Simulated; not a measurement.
**SiGeCl (doublet): one geometry, many settings**

Aim: run SiGeCl (doublet) at one geometry under a spread of methods and options, and see what each costs and gives.

Computed with an electronic-structure code, Gaussian basis. Level: the settings change from run to run.

31 further runs of the same task are left out: 15 that didn't finish, 16 set aside as unsound or not needed.

### Step 1. The system

The geometry is a PBE0/def2-TZVP stationary point (not a proven minimum) of the parent state, kept for this charge and spin. No spin-orbit coupling is included. The filled d shell of Ge may be among the frozen orbitals whatever the setting's name suggests; the logs give the count.

3 atoms, charge 0, spin multiplicity 2.

Atoms are counted from 1 here; the program's logs count them from 0.

Bond lengths: Cl1–Si2 2.079 Å, Si2–Ge3 2.394 Å. Angles: Cl1–Si2–Ge3 111.9°.

Geometry (Å):

```xyz
3
charge 0, multiplicity 2
Cl    0.0000   -0.4226    2.2981
Si    0.0000    0.9383    0.7268
Ge    0.0000   -0.1565   -1.4026
```

### Step 2. CASSCF(5,7)/cc-pVDZ

in.yaml

```yaml
crystal:
  periodic: [false, false, false]
  atoms:
    - {symbol: Cl, position_ang: [0.000000, -0.422560, 2.298070]}
    - {symbol: Si, position_ang: [0.000000, 0.938299, 0.726778]}
    - {symbol: Ge, position_ang: [0.000000, -0.156547, -1.402607]}
basis:
  gaussian: {orbitals: cc-pVDZ}
magnetization: {spin_polarized: false, initial_magnetization: 1}
correlation: {active_space: {window: {electrons: 5, orbitals: 7}}}
scf: {lower_state_search: full}
```

Launch:

```
$ dft run in.yaml --threads 1 --pin off --events-out ev --progress --plain --max-ram 2393MiB
```

The log of the run:

```text
Functional definition: HF
  name "HF"
  cite "Fock, Z. Phys. 61, 126 (1930) doi:10.1007/BF01340294"
  parent pbe
  exchange = exact_x
  correlation = 0
708 factors; integrals over basis functions are off by at most 8.7e-4 eV
mean field evaluation 1: about -76836.4732 eV, gradient 1.0e1 eV
mean field evaluation 2: about -76836.5736 eV, gradient 1.1e1 eV
mean field evaluation 4: about -76837.2613 eV, gradient 1.6e0 eV
mean field evaluation 8: about -76837.3202 eV, gradient 5.2e-1 eV
mean field evaluation 16: about -76837.3511 eV, gradient 1.5e-1 eV
mean field evaluation 32: about -76837.5466 eV, gradient 1.5e0 eV
mean field evaluation 64: about -76836.2577 eV, gradient 2.3e0 eV
mean field evaluation 96: about -76837.1704 eV, gradient 2.5e-1 eV
mean field evaluation 128: about -76836.9180 eV, gradient 4.1e0 eV
mean field evaluation 160: about -76837.8289 eV, gradient 1.1e-1 eV
mean field evaluation 192: about -76837.1691 eV, gradient 1.1e-1 eV
mean field evaluation 224: about -76837.1699 eV, gradient 5.0e-2 eV
mean field evaluation 256: about -76837.6532 eV, gradient 1.2e0 eV
mean field evaluation 288: about -76837.8283 eV, gradient 1.3e-1 eV
mean field -76837.82981702 eV, -2823.7381632239 hartree, gradient 1.8e-6 eV, S^2 0.750000; 19 other end points of the search recorded, 0 dependent functions left out
reference -76837.82981702 eV, -2823.7381632239 hartree; 32, 31 occupied and 31, 32 virtual orbitals, 708 factors
state -76839.18630112 eV, -2823.7880130951 hartree
the orbitals are reached from a further start. From the first start the search ends at -76839.17228889 eV, -2823.7874981552 hartree
Total energy: -76839.18630112 eV, -2823.7880130951 hartree
```

Run time: 32 s. Hardware: 1 thread of Arm Neoverse V2, shared host.

From the report: 735 determinants; active occupations 1.94, 1.89, 0.99, 0.09, 0.06, 0.03, 0.01.

### Step 3. NEVPT4(SD)(15,9)/STO-3G

Edit in.yaml of step 2 so:

```diff
@@ -7,5 +7,4 @@
 basis:
-  gaussian: {orbitals: cc-pVDZ}
+  gaussian: {orbitals: STO-3G}
 magnetization: {spin_polarized: false, initial_magnetization: 1}
-correlation: {active_space: {window: {electrons: 5, orbitals: 7}}}
-scf: {lower_state_search: full}
+correlation: {method: fic_nevpt4_sd, electrons: outside_noble_gas, active_space: {window: {electrons: 15, orbitals: 9}}}
```

Same command.

The log of the run (excerpt; [...] marks lines left out):

```text
Functional definition: HF
  name "HF"
  cite "Fock, Z. Phys. 61, 126 (1930) doi:10.1007/BF01340294"
  parent pbe
[...]
362 factors; integrals over basis functions are off by at most 1.3e-5 eV
[...]
mean field -75970.38556905 eV, -2791.8601750858 hartree, gradient 4.7e-6 eV, S^2 0.750000; 12 other end points of the search recorded, 0 dependent functions left out
reference -75970.38556905 eV, -2791.8601750858 hartree; 32, 31 occupied and 4, 5 virtual orbitals, 362 factors
state -75970.75814077 eV, -2791.8738668440 hartree
state -75970.75814077 eV, -2791.8738668440 hartree; corrected -75972.12876185 eV, -2791.9242362395 hartree
Total energy: -75972.12876185 eV, -2791.9242362395 hartree
```

Wall time 3.6 s (1 thread of Arm Neoverse V2, shared host); peak memory 0.31 GiB.

From the report: 142 determinants; active occupations 2.00, 2.00, 2.00, 2.00, 2.00, 2.00, 1.96, 1.00, 0.05.

### Step 4. HF/def2-SVP

in.yaml

```yaml
crystal:
  periodic: [false, false, false]
  atoms:
    - {symbol: Cl, position_ang: [0.000000, -0.422560, 2.298070]}
    - {symbol: Si, position_ang: [0.000000, 0.938299, 0.726778]}
    - {symbol: Ge, position_ang: [0.000000, -0.156547, -1.402607]}
basis:
  gaussian: {orbitals: def2-SVP}
magnetization: {spin_polarized: true, initial_magnetization: 1}
hamiltonian: {xc: hf}
scf: {lower_state_search: full}
output: {forces: true, orbitals: {seedname: orbitals}}
```

The command is unchanged.

The log of the run (excerpt; [...] marks lines left out):

```text
Functional definition: HF
  name "HF"
  cite "Fock, Z. Phys. 61, 126 (1930) doi:10.1007/BF01340294"
  parent pbe
[...]
640 factors; integrals over basis functions are off by at most 1.1e-3 eV
[...]
mean field -76825.20710769 eV, -2823.2742872118 hartree, gradient 2.3e-6 eV, S^2 1.672907; 19 other end points of the search recorded, 0 dependent functions left out
[...]
reference -76825.20710769 eV, -2823.2742872118 hartree; 32, 31 occupied and 36, 37 virtual orbitals, 640 factors
Total energy: -76825.20710769 eV, -2823.2742872118 hartree
Atom 0 at     0.000000    -0.422560     2.298070 Å, force     0.000000    -0.196684     0.257617 eV/Å
Atom 1 at     0.000000     0.938299     0.726778 Å, force    -0.000001     0.212749    -0.188437 eV/Å
Atom 2 at     0.000000    -0.156547    -1.402607 Å, force     0.000001    -0.016065    -0.069180 eV/Å
Dipole moment:     0.002918     0.095716    -0.188448 e Å
```

It took 24 s on 1 thread of Arm Neoverse V2, shared host.

From the report: ⟨S²⟩ of the determinant 1.673 (pure doublet: 0.75). The determinant is far from a pure spin state, so its energy mixes those of several spin states (harmless only where they are near-degenerate, as at dissociation).

### Step 5. CCSD(T)/cc-pVDZ

in.yaml

```yaml
crystal:
  periodic: [false, false, false]
  atoms:
    - {symbol: Cl, position_ang: [0.000000, -0.422560, 2.298070]}
    - {symbol: Si, position_ang: [0.000000, 0.938299, 0.726778]}
    - {symbol: Ge, position_ang: [0.000000, -0.156547, -1.402607]}
basis:
  gaussian: {orbitals: cc-pVDZ}
magnetization: {spin_polarized: false, initial_magnetization: 1}
hamiltonian: {xc: {name: PBE0}}
correlation: {method: ccsd_t, electrons: outside_noble_gas, diis_vectors: 4}
accuracy: high
```

The command is unchanged.

The log of the run (excerpt; [...] marks lines left out):

```text
Functional definition: PBE0
  name "PBE0"
  cite "Adamo & Barone, J. Chem. Phys. 110, 6158 (1999) doi:10.1063/1.478522"
  cite "Perdew, Burke & Ernzerhof, Phys. Rev. Lett. 77, 3865 (1996) doi:10.1103/PhysRevLett.77.3865"
  parent pbe
[...]
1279 factors; integrals over basis functions are off by at most 4.4e-9 eV
[...]
mean field -76901.90642091 eV, -2826.0929349842 hartree, gradient 2.4e-8 eV, S^2 0.750000; 8 other end points of the search recorded, 0 dependent functions left out
[...]
unrestricted determinant -76838.01844749 eV, -2823.7450952658 hartree, S^2 1.6818
24 core orbitals not correlated: weight in the atoms' cores, before any rotation towards them, 1.000 or more for the frozen orbitals, at most 0.000 for the correlated occupied ones
reference -76837.24835168 eV, -2823.7167947668 hartree; 8, 7 occupied and 31, 32 virtual orbitals, 1279 factors
second order -7.70862462 eV of doubles, -0.28009667 eV of singles
cycle   1  -8.36966052 eV  change   -3.9e-1 eV  update   9.9e-2
[...]
cycle  59  -8.71596922 eV  change   -1.6e-9 eV  update   1.7e-9
perturbative correction -0.34038828 eV, -0.0125090387 hartree
Total energy: -76846.30470919 eV, -2824.0496097664 hartree
```

Run time: 42 s. Hardware: 1 thread of Arm Neoverse V2, shared host; peak memory 0.3 GiB.

From the report: correlation -9.0564 eV; T1 0.023; largest double amplitude 0.10. The orbitals are Kohn-Sham ones, so correlation energy and T1 don't compare with those on Hartree-Fock orbitals.

### Step 6. CCSD(T) on ROHF/cc-pVDZ

Edit in.yaml of step 5 so:

```diff
@@ -9,4 +9,3 @@
 magnetization: {spin_polarized: false, initial_magnetization: 1}
-hamiltonian: {xc: {name: PBE0}}
-correlation: {method: ccsd_t, electrons: outside_noble_gas, diis_vectors: 4}
-accuracy: high
+correlation: {method: ccsd_t, electrons: valence}
+output: {forces: true}
```

The command is unchanged.

The log of the run (excerpt; [...] marks lines left out):

```text
Functional definition: HF
  name "HF"
  cite "Fock, Z. Phys. 61, 126 (1930) doi:10.1007/BF01340294"
  parent pbe
[...]
708 factors; integrals over basis functions are off by at most 8.7e-4 eV
[...]
mean field -76837.82981702 eV, -2823.7381632239 hartree, gradient 1.1e-6 eV, S^2 0.750000; 20 other end points of the search recorded, 0 dependent functions left out
[...]
determinant -76837.82981702 eV, -2823.7381632239 hartree, with singles and doubles -76846.63661628 eV, -2824.0618071272 hartree
determinant -76837.35379511 eV, -2823.7206697414 hartree, with singles and doubles -76846.50084180 eV, -2824.0568175072 hartree
determinant -76837.16931983 eV, -2823.7138903996 hartree, with singles and doubles -76845.89237903 eV, -2824.0344569126 hartree
determinant -76835.99599443 eV, -2823.6707714868 hartree, with singles and doubles -76845.50561699 eV, -2824.0202436697 hartree
[...]
unrestricted determinant -76838.21023713 eV, -2823.7521434049 hartree, S^2 1.6845
19 core orbitals not correlated: weight in the atoms' cores, before any rotation towards them, 1.000 or more for the frozen orbitals, at most 0.000 for the correlated occupied ones
reference -76837.82981702 eV, -2823.7381632239 hartree; 13, 12 occupied and 31, 32 virtual orbitals, 708 factors
second order -7.66019708 eV of doubles, -0.04170296 eV of singles
cycle   1  -8.81846559 eV  change   -9.8e-7 eV  update   4.0e-6
[...]
cycle   6  -8.81846803 eV  change   -2.9e-7 eV  update   2.5e-7
perturbative correction -0.32963166 eV, -0.0121137401 hartree
[...]
Total energy: -76846.97791671 eV, -2824.0743496866 hartree
Atom 0 at     0.000000    -0.422560     2.298070 Å, force    -0.000000    -0.442321     0.669429 eV/Å
Atom 1 at     0.000000     0.938299     0.726778 Å, force     0.000000     0.362473    -0.627455 eV/Å
Atom 2 at     0.000000    -0.156547    -1.402607 Å, force     0.000000     0.079848    -0.041974 eV/Å
Dipole moment:    -0.000000    -0.056360    -0.208105 e Å
```

Run time: 69 s. Hardware: 1 thread of Arm Neoverse V2, shared host; peak memory 0.26 GiB.

From the report: correlation -9.1481 eV; T1 0.034; largest double amplitude 0.09.

### Step 7. CCSD(T) on ROHF/cc-pVDZ

Edit in.yaml of step 6 so:

```diff
@@ -10,2 +10,3 @@
 correlation: {method: ccsd_t, electrons: valence}
-output: {forces: true}
+accuracy: high
+scf: {omitted_lower_state_checks: [cluster_reference]}
```

Same command.

The log of the run (excerpt; [...] marks lines left out):

```text
Functional definition: HF
  name "HF"
  cite "Fock, Z. Phys. 61, 126 (1930) doi:10.1007/BF01340294"
  parent pbe
[...]
1279 factors; integrals over basis functions are off by at most 4.4e-9 eV
[...]
mean field -76837.82994510 eV, -2823.7381679306 hartree, gradient 1.4e-8 eV, S^2 0.750000; 14 other end points of the search recorded, 0 dependent functions left out
19 core orbitals not correlated: weight in the atoms' cores, before any rotation towards them, 1.000 or more for the frozen orbitals, at most 0.000 for the correlated occupied ones
reference -76837.82994510 eV, -2823.7381679306 hartree; 13, 12 occupied and 31, 32 virtual orbitals, 1279 factors
second order -7.66023382 eV of doubles, -0.04170282 eV of singles
cycle   1  -8.40021924 eV  change   -7.0e-1 eV  update   9.8e-2
[...]
cycle  42  -8.81849304 eV  change  -1.8e-12 eV  update   1.5e-9
perturbative correction -0.32963330 eV, -0.0121138004 hartree
Total energy: -76846.97807144 eV, -2824.0743553730 hartree
Checks for a lower state left out: cluster_reference
```

It took 19 s on 1 thread of Arm Neoverse V2, shared host; peak memory 0.27 GiB.

From the report: correlation -9.1481 eV; T1 0.034; largest double amplitude 0.09.

### Step 8. CASSCF(1,4)/cc-pVDZ

Edit in.yaml of step 7 so:

```diff
@@ -9,4 +9,3 @@
 magnetization: {spin_polarized: false, initial_magnetization: 1}
-correlation: {method: ccsd_t, electrons: valence}
-accuracy: high
-scf: {omitted_lower_state_checks: [cluster_reference]}
+correlation: {active_space: {window: {electrons: 1, orbitals: 4}}}
+scf: {lower_state_search: off}
```

The command is unchanged.

The log of the run (excerpt; [...] marks lines left out):

```text
Functional definition: HF
  name "HF"
  cite "Fock, Z. Phys. 61, 126 (1930) doi:10.1007/BF01340294"
  parent pbe
[...]
708 factors; integrals over basis functions are off by at most 8.7e-4 eV
[...]
mean field -76837.82981702 eV, -2823.7381632239 hartree, gradient 1.8e-6 eV, S^2 0.750000; 0 other end points of the search recorded, 0 dependent functions left out
reference -76837.82981702 eV, -2823.7381632239 hartree; 32, 31 occupied and 31, 32 virtual orbitals, 708 factors
state -76837.82981702 eV, -2823.7381632239 hartree
Total energy: -76837.82981702 eV, -2823.7381632239 hartree
Checks for a lower state left out: stability, starts, cluster_reference, orbital_swaps, neighbouring_geometries, increment
```

Run time: 2 s. Hardware: 1 thread of Arm Neoverse V2, shared host.

From the report: 4 determinants; active occupations 1.00, 0.00, 0.00, 0.00. With so small a space the active step adds no correlation: the energy is the mean field's.

### Step 9. CASCI(7,5)/STO-3G

in.yaml

```yaml
crystal:
  periodic: [false, false, false]
  atoms:
    - {symbol: Cl, position_ang: [0.000000, -0.422560, 2.298070]}
    - {symbol: Si, position_ang: [0.000000, 0.938299, 0.726778]}
    - {symbol: Ge, position_ang: [0.000000, -0.156547, -1.402607]}
basis:
  gaussian: {orbitals: STO-3G}
magnetization: {spin_polarized: false, initial_magnetization: 1}
correlation: {active_space: {window: {electrons: 7, orbitals: 5}, fixed_orbitals: true}}
accuracy: high
output: {forces: true}
```

Launched as before.

The log of the run (excerpt; [...] marks lines left out):

```text
Functional definition: HF
  name "HF"
  cite "Fock, Z. Phys. 61, 126 (1930) doi:10.1007/BF01340294"
  parent pbe
[...]
551 factors; integrals over basis functions are off by at most 1.0e-8 eV
[...]
mean field -75970.38568173 eV, -2791.8601792267 hartree, gradient 2.1e-8 eV, S^2 0.750000; 12 other end points of the search recorded, 0 dependent functions left out
reference -75970.38568173 eV, -2791.8601792267 hartree; 32, 31 occupied and 4, 5 virtual orbitals, 551 factors
state -75970.48539776 eV, -2791.8638437232 hartree
[...]
Total energy: -75970.48539776 eV, -2791.8638437232 hartree
Atom 0 at     0.000000    -0.422560     2.298070 Å, force    -0.000000    -1.083993     0.301900 eV/Å
Atom 1 at     0.000000     0.938299     0.726778 Å, force     0.000000     1.125526    -1.401584 eV/Å
Atom 2 at     0.000000    -0.156547    -1.402607 Å, force     0.000000    -0.041533     1.099684 eV/Å
Dipole moment:     0.000000     0.244074    -0.548775 e Å
```

Run time: 2.8 s. Hardware: 1 thread of Arm Neoverse V2, shared host.

From the report: 26 determinants; active occupations 2.00, 2.00, 1.98, 1.00, 0.02.

### Step 10. CASCI(11,7)/STO-3G

in.yaml

```yaml
crystal:
  periodic: [false, false, false]
  atoms:
    - {symbol: Cl, position_ang: [0.000000, -0.422560, 2.298070]}
    - {symbol: Si, position_ang: [0.000000, 0.938299, 0.726778]}
    - {symbol: Ge, position_ang: [0.000000, -0.156547, -1.402607]}
basis:
  gaussian: {orbitals: STO-3G, fitting: {mean_field: def2-universal-jkfit}}
magnetization: {spin_polarized: false, initial_magnetization: 1}
correlation: {active_space: {window: {electrons: 11, orbitals: 7}, fixed_orbitals: true}}
```

Same command.

The log of the run:

```text
Functional definition: HF
  name "HF"
  cite "Fock, Z. Phys. 61, 126 (1930) doi:10.1007/BF01340294"
  parent pbe
  exchange = exact_x
  correlation = 0
522 factors; integrals over basis functions are off by at most 1.6e-2 eV
mean field evaluation 1: about -75969.5761 eV, gradient 9.5e0 eV
mean field evaluation 2: about -75970.2686 eV, gradient 1.8e0 eV
mean field evaluation 4: about -75970.3917 eV, gradient 7.9e-1 eV
mean field evaluation 8: about -75962.6530 eV, gradient 2.2e1 eV
mean field evaluation 16: about -75969.1567 eV, gradient 2.0e-6 eV
mean field evaluation 32: about -75969.9490 eV, gradient 2.8e-6 eV
mean field evaluation 64: about -75969.1516 eV, gradient 5.9e-1 eV
mean field -75970.41258876 eV, -2791.8611680419 hartree, gradient 1.3e-6 eV, S^2 0.750000; 12 other end points of the search recorded, 0 dependent functions left out
reference -75970.41258876 eV, -2791.8611680419 hartree; 32, 31 occupied and 4, 5 virtual orbitals, 522 factors
state -75970.64031920 eV, -2791.8695369810 hartree
Total energy: -75970.64031920 eV, -2791.8695369810 hartree
```

Run time: 3.1 s. Hardware: 1 thread of Arm Neoverse V2, shared host.

From the report: 72 determinants; active occupations 2.00, 2.00, 2.00, 2.00, 1.97, 1.00, 0.04.

### Step 11. All runs side by side

| level | correlated | functions | energy (eV) | time |
| --- | --- | --- | --- | --- |
| CASSCF(5,7)/cc-pVDZ |  | 63 | -76839.1863 | 32 s |
| NEVPT4(SD)(15,9)/STO-3G | outside noble gas | 36 | -75972.1288 | 3.6 s |
| HF/def2-SVP |  | 68 | -76825.2071 | 24 s |
| CCSD(T)/cc-pVDZ (on PBE0 orbitals) | outside noble gas | 63 | -76846.3047 | 42 s |
| CCSD(T) on ROHF/cc-pVDZ | valence | 63 | -76846.9779 | 69 s |
| CCSD(T) on ROHF/cc-pVDZ | valence | 63 | -76846.9781 | 19 s |
| CASSCF(1,4)/cc-pVDZ |  | 63 | -76837.8298 | 2 s |
| CASCI(7,5)/STO-3G |  | 36 | -75970.4854 | 2.8 s |
| CASCI(11,7)/STO-3G |  | 36 | -75970.6403 | 3.1 s |

### Step 12. Summary of results

| quantity | value |
| --- | --- |
| runs | 9 |
| quickest | CASSCF(1,4)/cc-pVDZ, 2 s |
| slowest | CCSD(T) on ROHF/cc-pVDZ, 69 s |

**Reading.** Total energies in different bases, with other cores or another treatment of relativity can't be set against each other. CCSD(T) on ROHF/cc-pVDZ took 35 times as long as CASSCF(1,4)/cc-pVDZ; the jobs differ in more than the method.
